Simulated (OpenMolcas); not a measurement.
# Ir⁵⁺ among point charges: CASSCF and CASPT2 levels and susceptibility, part 2 of 2

How does a field of 6 point charges split the states of Ir⁵⁺, and what χT follows?

OpenMolcas 26.06; ANO-RCC-VDZP, DKH2, active space 4 electrons in 5 orbitals (5d), orbitals: per spin and parity. Surroundings: 6 point charges of -1.5 e arranged as an octahedron (Oh), 2.31 Å from the ion. Earlier steps stand in the parts before.

## Step 7: CASPT2: IPEA 0.25, imaginary shift 0.1 (closed shells correlated: 5s 5p)

File a.inp:

```
>>> COPY JOB001 $Project.JobIph
&CASPT2
Multistate=5 1 2 3 4 5
NoMult
Frozen=14 16
IPEA=0.25
Imaginary=0.1
MaxIter=60
WThr=0.0 0.3 0.05
PrWF=0.5
NoMix
>>> COPY JOB002 $Project.JobIph
&CASPT2
Multistate=45 1 2 3 4 5 6 7 8 9 10 11 12 13 14 15 16 17 18 19 20 21 22
23 24 25 26 27 28 29 30 31 32 33 34 35 36 37 38 39 40 41 42 43 44 45
NoMult
Frozen=14 16
IPEA=0.25
Imaginary=0.1
MaxIter=60
WThr=0.0 0.3 0.05
PrWF=0.5
NoMix
>>> COPY JOB003 $Project.JobIph
&CASPT2
Multistate=50 1 2 3 4 5 6 7 8 9 10 11 12 13 14 15 16 17 18 19 20 21 22
23 24 25 26 27 28 29 30 31 32 33 34 35 36 37 38 39 40 41 42 43 44 45 46
47 48 49 50
NoMult
Frozen=14 16
IPEA=0.25
Imaginary=0.1
MaxIter=60
WThr=0.0 0.3 0.05
PrWF=0.5
NoMix
```

The run is started by

```bash
$ OMP_NUM_THREADS=1 MOLCAS_MEM=1689 MOLCAS_PROJECT=a pymolcas a.inp > a.log
```

Output:

```text
Orbital specifications:
      -----------------------

      Symmetry species                           1   2
                                                ag  au
      Frozen orbitals                           14  16
      Inactive orbitals                          1   3
      Active orbitals                            5   0
      Secondary orbitals                         7  13
      Deleted orbitals                           0   0
      Number of basis functions                 27  32
Type of calculation                        SS-CASPT2
      Fock operator                              state-specific
      IPEA shift                                 0.25
      Real shift                                 0.00
      Imaginary shift                            0.10
      The input orbitals will be transformed to quasi-canonical
Reference energy:      -17815.4842749672
      E2 (Non-variational):      -0.1532792925
      Shift correction:          -0.0000611578
      E2 (Variational):          -0.1533404503
      Total energy:          -17815.6376154175
      Residual norm:              0.0000007935
      Reference weight:           0.97112
      Contributions to the CASPT2 correlation energy
      Active & Virtual Only:         -0.0211621800
      One Inactive Excited:          -0.0774313569
      Two Inactive Excited:          -0.0546857555
Reference energy:      -17815.4842749672
      E2 (Non-variational):      -0.1532633125
      Shift correction:          -0.0000611360
      E2 (Variational):          -0.1533244485
      Total energy:          -17815.6375994157
      Residual norm:              0.0000007639
      Reference weight:           0.97113
      Contributions to the CASPT2 correlation energy
      Active & Virtual Only:         -0.0211620996
      One Inactive Excited:          -0.0774152785
      Two Inactive Excited:          -0.0546859343
::    CASPT2 Root  1     Total energy: -17815.63761542
::    CASPT2 Root  2     Total energy: -17815.63759942
::    CASPT2 Root  3     Total energy: -17815.62373894
::    CASPT2 Root  4     Total energy: -17815.62373894
::    CASPT2 Root  5     Total energy: -17815.62373909
Orbital specifications:
      -----------------------

      Symmetry species                           1   2
                                                ag  au
      Frozen orbitals                           14  16
      Inactive orbitals                          1   3
      Active orbitals                            5   0
      Secondary orbitals                         7  13
      Deleted orbitals                           0   0
      Number of basis functions                 27  32
Type of calculation                        SS-CASPT2
      Fock operator                              state-specific
      IPEA shift                                 0.25
      Real shift                                 0.00
      Imaginary shift                            0.10
      The input orbitals will be transformed to quasi-canonical
Reference energy:      -17815.4010334676
      E2 (Non-variational):      -0.1559597792
      Shift correction:          -0.0000668816
      E2 (Variational):          -0.1560266608
      Total energy:          -17815.5570601284
      Residual norm:              0.0000003020
      Reference weight:           0.97028
      Contributions to the CASPT2 correlation energy
      Active & Virtual Only:         -0.0220988808
      One Inactive Excited:          -0.0805553091
      Two Inactive Excited:          -0.0533055893
Reference energy:      -17815.4010334676
      E2 (Non-variational):      -0.1559481217
      Shift correction:          -0.0000668522
      E2 (Variational):          -0.1560149739
      Total energy:          -17815.5570484415
      Residual norm:              0.0000003013
      Reference weight:           0.97029
      Contributions to the CASPT2 correlation energy
      Active & Virtual Only:         -0.0220988102
      One Inactive Excited:          -0.0805442379
      Two Inactive Excited:          -0.0533050736
::    CASPT2 Root  1     Total energy: -17815.55706013
::    CASPT2 Root  2     Total energy: -17815.55704844
::    CASPT2 Root  3     Total energy: -17815.55704742
::    CASPT2 Root  4     Total energy: -17815.55037659
::    CASPT2 Root  5     Total energy: -17815.55014465
::    CASPT2 Root  6     Total energy: -17815.54606959
::    CASPT2 Root  7     Total energy: -17815.54604937
::    CASPT2 Root  8     Total energy: -17815.54605369
::    CASPT2 Root  9     Total energy: -17815.54816196
::    CASPT2 Root 10     Total energy: -17815.54805453
::    CASPT2 Root 11     Total energy: -17815.54835595
::    CASPT2 Root 12     Total energy: -17815.54262406
::    CASPT2 Root 13     Total energy: -17815.53639946
::    CASPT2 Root 14     Total energy: -17815.53647047
::    CASPT2 Root 15     Total energy: -17815.53645986
::    CASPT2 Root 16     Total energy: -17815.53552075
::    CASPT2 Root 17     Total energy: -17815.53368866
::    CASPT2 Root 18     Total energy: -17815.53361406
::    CASPT2 Root 19     Total energy: -17815.53366151
::    CASPT2 Root 20     Total energy: -17815.52847846
::    CASPT2 Root 21     Total energy: -17815.52840753
::    CASPT2 Root 22     Total energy: -17815.52685668
::    CASPT2 Root 23     Total energy: -17815.52686255
::    CASPT2 Root 24     Total energy: -17815.52690474
::    CASPT2 Root 25     Total energy: -17815.52135616
::    CASPT2 Root 26     Total energy: -17815.52135906
::    CASPT2 Root 27     Total energy: -17815.52112824
::    CASPT2 Root 28     Total energy: -17815.51730608
::    CASPT2 Root 29     Total energy: -17815.51730458
::    CASPT2 Root 30     Total energy: -17815.51727698
Orbital specifications:
      -----------------------

      Symmetry species                           1   2
                                                ag  au
      Frozen orbitals                           14  16
      Inactive orbitals                          1   3
      Active orbitals                            5   0
      Secondary orbitals                         7  13
      Deleted orbitals                           0   0
      Number of basis functions                 27  32
Type of calculation                        SS-CASPT2
      Fock operator                              state-specific
      IPEA shift                                 0.25
      Real shift                                 0.00
      Imaginary shift                            0.10
      The input orbitals will be transformed to quasi-canonical
Reference energy:      -17815.3563952258
      E2 (Non-variational):      -0.1581780392
      Shift correction:          -0.0000657358
      E2 (Variational):          -0.1582437750
      Total energy:          -17815.5146390008
      Residual norm:              0.0000002117
      Reference weight:           0.96990
      Contributions to the CASPT2 correlation energy
      Active & Virtual Only:         -0.0220110488
      One Inactive Excited:          -0.0835593823
      Two Inactive Excited:          -0.0526076082
Reference energy:      -17815.3563952258
      E2 (Non-variational):      -0.1579832058
      Shift correction:          -0.0000654545
      E2 (Variational):          -0.1580486603
      Total energy:          -17815.5144438861
      Residual norm:              0.0000002078
      Reference weight:           0.96997
      Contributions to the CASPT2 correlation energy
      Active & Virtual Only:         -0.0219520559
      One Inactive Excited:          -0.0834609614
      Two Inactive Excited:          -0.0525701886
::    CASPT2 Root  1     Total energy: -17815.51463900
::    CASPT2 Root  2     Total energy: -17815.51444389
::    CASPT2 Root  3     Total energy: -17815.51489606
::    CASPT2 Root  4     Total energy: -17815.51400533
::    CASPT2 Root  5     Total energy: -17815.51427901
::    CASPT2 Root  6     Total energy: -17815.50745079
::    CASPT2 Root  7     Total energy: -17815.50786473
::    CASPT2 Root  8     Total energy: -17815.50757710
::    CASPT2 Root  9     Total energy: -17815.50806906
::    CASPT2 Root 10     Total energy: -17815.50710428
::    CASPT2 Root 11     Total energy: -17815.50418319
::    CASPT2 Root 12     Total energy: -17815.50413487
::    CASPT2 Root 13     Total energy: -17815.50432120
::    CASPT2 Root 14     Total energy: -17815.49454496
::    CASPT2 Root 15     Total energy: -17815.49464986
::    CASPT2 Root 16     Total energy: -17815.49453986
::    CASPT2 Root 17     Total energy: -17815.49547393
::    CASPT2 Root 18     Total energy: -17815.49533286
::    CASPT2 Root 19     Total energy: -17815.48683783
::    CASPT2 Root 20     Total energy: -17815.48104734
::    CASPT2 Root 21     Total energy: -17815.48152768
::    CASPT2 Root 22     Total energy: -17815.48148966
::    CASPT2 Root 23     Total energy: -17815.48276316
::    CASPT2 Root 24     Total energy: -17815.48234819
::    CASPT2 Root 25     Total energy: -17815.46818369
::    CASPT2 Root 26     Total energy: -17815.46698047
::    CASPT2 Root 27     Total energy: -17815.46674310
::    CASPT2 Root 28     Total energy: -17815.46671937
::    CASPT2 Root 29     Total energy: -17815.45119981
::    CASPT2 Root 30     Total energy: -17815.45086266
```

This run took 8.2 s in all on 1 thread, shared host.

SS-CASPT2: lowest energy less the reference's lowest, -0.1533 hartree; reference weights 0.961 to 0.971.

States without spin-orbit coupling:

```csv
state,degeneracy,E (cm-1),free-ion L (%)
5E,2,0,D (100)
5T2,3,3044,D (100)
3T1,3,17680,H (75)
3E,2,19170,H (98)
3T1,3,19625,H (51)
3T2,3,20093,H (74)
3A2,1,20846,F (100)
3T1,3,22203,H (56)
3A1,1,22405,G (100)
3T2,3,22815,F (66)
3E,2,23959,G (94)
3T1,3,24303,G (70)
3T1,3,25531,F (44)
3T2,3,26405,G (88)
1T2,3,26984,I (69)
1E,2,27097,I (90)
1T2,3,28481,G (50)
1A2,1,28566,I (99)
1A1,1,28642,I (55)
3E,2,28818,D (96)
1T1,3,29277,I (64)
3T2,3,30081,D (98)
1E,2,31210,G (92)
1T2,3,31391,I (80)
```

With spin-orbit coupling:

| E (cm-1) | Degeneracy | Label | 2S+1 |
| --- | --- | --- | --- |
| 0 | 1 | A1 | 5 |
| 5840 | 3 | T1 | 5 |
| 10180 | 2 | E | 5 |
| 10900 | 3 | T2 | 5 |
| 13210 | 1 | A2 | 5 |
| 14610 | 3 | T2 | 5 |
| 15300 | 3 | T1 | 5 |
| 16830 | 1 | A1 | 5 |
| 17020 | 2 | E | 5 |
| 17090 | 3 | T1 | 5 |
| 17240 | 3 | T2 | 5 |
| 22900 | 1 | A1 | 3 |
| 25200 | 3 | T2 | 3 |
| 25590 | 2 | E | 3 |
| 26130 | 3 | T1 | 3 |
| 27740 | 1 | A1 | 3 |
| 28780 | 3 | T1 | 3 |
| 30450 | 3 | T2 | 3 |
| 30910 | 3 | T2 | 3 |
| 31170 | 2 | E | 3 |
| 31410 | 3 | T1 | 3 |
| 32350 | 3 | T1 | 3 |
| 32550 | 2 | E | 3 |
| 32590 | 1 | A2 | 3 |

Powder χT (cm³ K/mol): 0.00 at 2 K, 0.00 at 5 K, 0.00 at 10 K, 0.00 at 20 K, 0.01 at 50 K, 0.01 at 100 K, 0.02 at 150 K, 0.03 at 200 K, 0.03 at 250 K, 0.04 at 300 K.

## Step 8: The methods side by side

A. CASSCF
B. SS-CASPT2, IPEA 0.25, imaginary shift 0.1 (closed shells correlated: 5s 5p)

```csv
method,ground state,first state of that spin (cm-1),first gap with spin-orbit (cm-1),χT at 300 K
A,5E,5T2 2973,5497.3,0.05
B,5E,5T2 3044,5840.4,0.04
```

## Step 9: Results

This closing draws on all 2 parts.

```
                                            quantity                                                                        value
                                              method  SS-CASPT2, IPEA 0.25, imaginary shift 0.1 (closed shells correlated: 5s 5p)
                              spin-free ground state                                               5E, 2-fold in its orbital part
first state of the same spin within the active space                                                             5T2 at 3040 cm⁻¹
                                        lowest level                                                                    1-fold A1
                                          next level                                                                  5840.4 cm⁻¹
                                         χT at 300 K                                                               0.04 cm³ K/mol
                           effective moment at 300 K                                                                      0.58 μB
```

Cost by method:

```csv
method,time of its own steps,time with the reference
A. CASSCF,25 s,25 s
"B. SS-CASPT2, IPEA 0.25, imaginary shift 0.1, +5s 5p",8.2 s,33 s
```

Times are of one thread on a shared host.

In words: The spin-free ground state (5E) comes to 100 % from free-ion D terms and keeps the highest spin of the shell. χT at 300 K is 0.04, against 3.01 cm³ K/mol for the spin alone, so spin-orbit coupling lowers it. An active space of the d shell alone favours high spin; real ions in strong fields can be low spin. CASPT2 does not keep the components of a term degenerate, and the means are used. An orbital doublet at a regular site is open to a Jahn-Teller distortion, which this geometry leaves out. The field of point charges can differ much from that of real complexes. With metal d orbitals alone active, the gaps between spin states are rough; where two lie within a few thousand cm-1, their order is open. This is an electrostatic model: the charges have no orbitals.
